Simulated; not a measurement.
# Al4Cu12Si: the cost of one run

Computed with an electronic-structure code (DFT PBE, scalar-relativistic, plane waves, PAW, unless a step's input says otherwise).

**1. The system as given**

Symmetry: Cm, No. 8, monoclinic system. The conventional cell has a = 8.910 Å, b = 5.144 Å, c = 25.740 Å, α = 90.00°, β = 90.00°, γ = 90.00°. Around Al (site symmetry m) lie 9 Cu at 2.57 Å. Cu (site symmetry m) has 3 Al at 2.57 Å and 6 Cu at 2.57 Å as nearest neighbours. Cu (site symmetry 1) is surrounded by 6 Cu at 2.57 Å and 3 Al at 2.57 Å. Al (site symmetry m) is surrounded by 12 Cu at 2.57 Å. Cu (site symmetry m) has 8 Cu at 2.57 Å and 4 Al at 2.57 Å as nearest neighbours. Cu (site symmetry 1) has 4 Al at 2.57 Å and 8 Cu at 2.57 Å as nearest neighbours. Only part of the 13 independent sites is listed.

Structure file:

```
Al Cu Si
1.0
     5.14403    0.00000    0.00000
    -2.57201    4.45486    0.00000
     0.00000    0.00000   25.74012
Al Cu Si
4 12 1
Cartesian
  2.5720 1.4850 8.5000
  0.0000 2.9699 10.6000
  0.0000 0.0000 12.7001
  2.5720 1.4850 14.8001
  1.2860 3.7124 8.5000
  0.0000 1.4850 8.5000
  -1.2860 3.7124 8.5000
  1.2860 0.7425 10.6000
  2.5720 2.9699 10.6000
  3.8580 0.7425 10.6000
  -1.2860 2.2274 12.7001
  2.5720 0.0000 12.7001
  1.2860 2.2274 12.7001
  1.2860 3.7124 14.8001
  0.0000 1.4850 14.8001
  -1.2860 3.7124 14.8001
  1.2860 3.7124 17.2401
```

Slab cut from the bulk at the bulk's listed lattice constants, lower half held.

**2. Relaxing the atoms**

File input.yaml:

```yaml
crystal:
  lattice:
    - [5.14402742, 0.0, 0.0]
    - [-2.57201371, 4.45485842, 0.0]
    - [0.0, 0.0, 25.7401213507]
  atoms:
    - { symbol: Al, position: [0.66666667, 0.33333333, 0.3302237734] }
    - { symbol: Cu, position: [0.66666667, 0.83333333, 0.3302237734] }
    - { symbol: Cu, position: [0.16666667, 0.33333333, 0.3302237734] }
    - { symbol: Cu, position: [0.16666667, 0.83333333, 0.3302237734] }
    - { symbol: Al, position: [0.33333333, 0.66666667, 0.411810045] }
    - { symbol: Cu, position: [0.33333333, 0.16666667, 0.411810045] }
    - { symbol: Cu, position: [0.83333333, 0.66666667, 0.411810045] }
    - { symbol: Cu, position: [0.83333333, 0.16666667, 0.411810045] }
    - { symbol: Al, position: [0.0, 0.0, 0.4933963071] }
    - { symbol: Cu, position: [0.0, 0.5, 0.4933963071] }
    - { symbol: Cu, position: [0.5, 0.0, 0.4933963071] }
    - { symbol: Cu, position: [0.5, 0.5, 0.4933963071] }
    - { symbol: Al, position: [0.66666667, 0.33333333, 0.5749825787] }
    - { symbol: Cu, position: [0.66666667, 0.83333333, 0.5749825787] }
    - { symbol: Cu, position: [0.16666667, 0.33333333, 0.5749825787] }
    - { symbol: Cu, position: [0.16666667, 0.83333333, 0.5749825787] }
    - { symbol: Si, position: [0.66666667, 0.83333333, 0.6697762266], spin: 2.0 }
basis:
  ecutwfc: 420.0
  fft_grid_basis: typed
kpoints:
  mp_grid: { grid: [6, 6, 1] }
hamiltonian:
  xc: pbe
  pseudopotentials: { kind: paw }
scf:
  occupations: { method: gaussian, width: 0.1 }
output:
  forces: true
  eigenvalues: true
  populations: true
efield:
  axis: 3
  dipole_correction: true
  ramp_width: 0.04
magnetization:
  spin_polarized: true
relax:
  adjacent_minimum: "off"
  f_tol: 0.04
  max_steps: 40
  constraints: [{ sites: [0, 1, 2, 3, 4, 5, 6, 7] }]
```

Run with:

```sh
> dft run input.yaml --threads 4 --pin off --max-ram 8847MiB --backend cpu --events-out ev --progress --plain --runs-dir out
```

What time and memory should one allow on 4 threads of Arm Neoverse V1, shared host?

About 27 min, with a peak of 2.9 GiB.
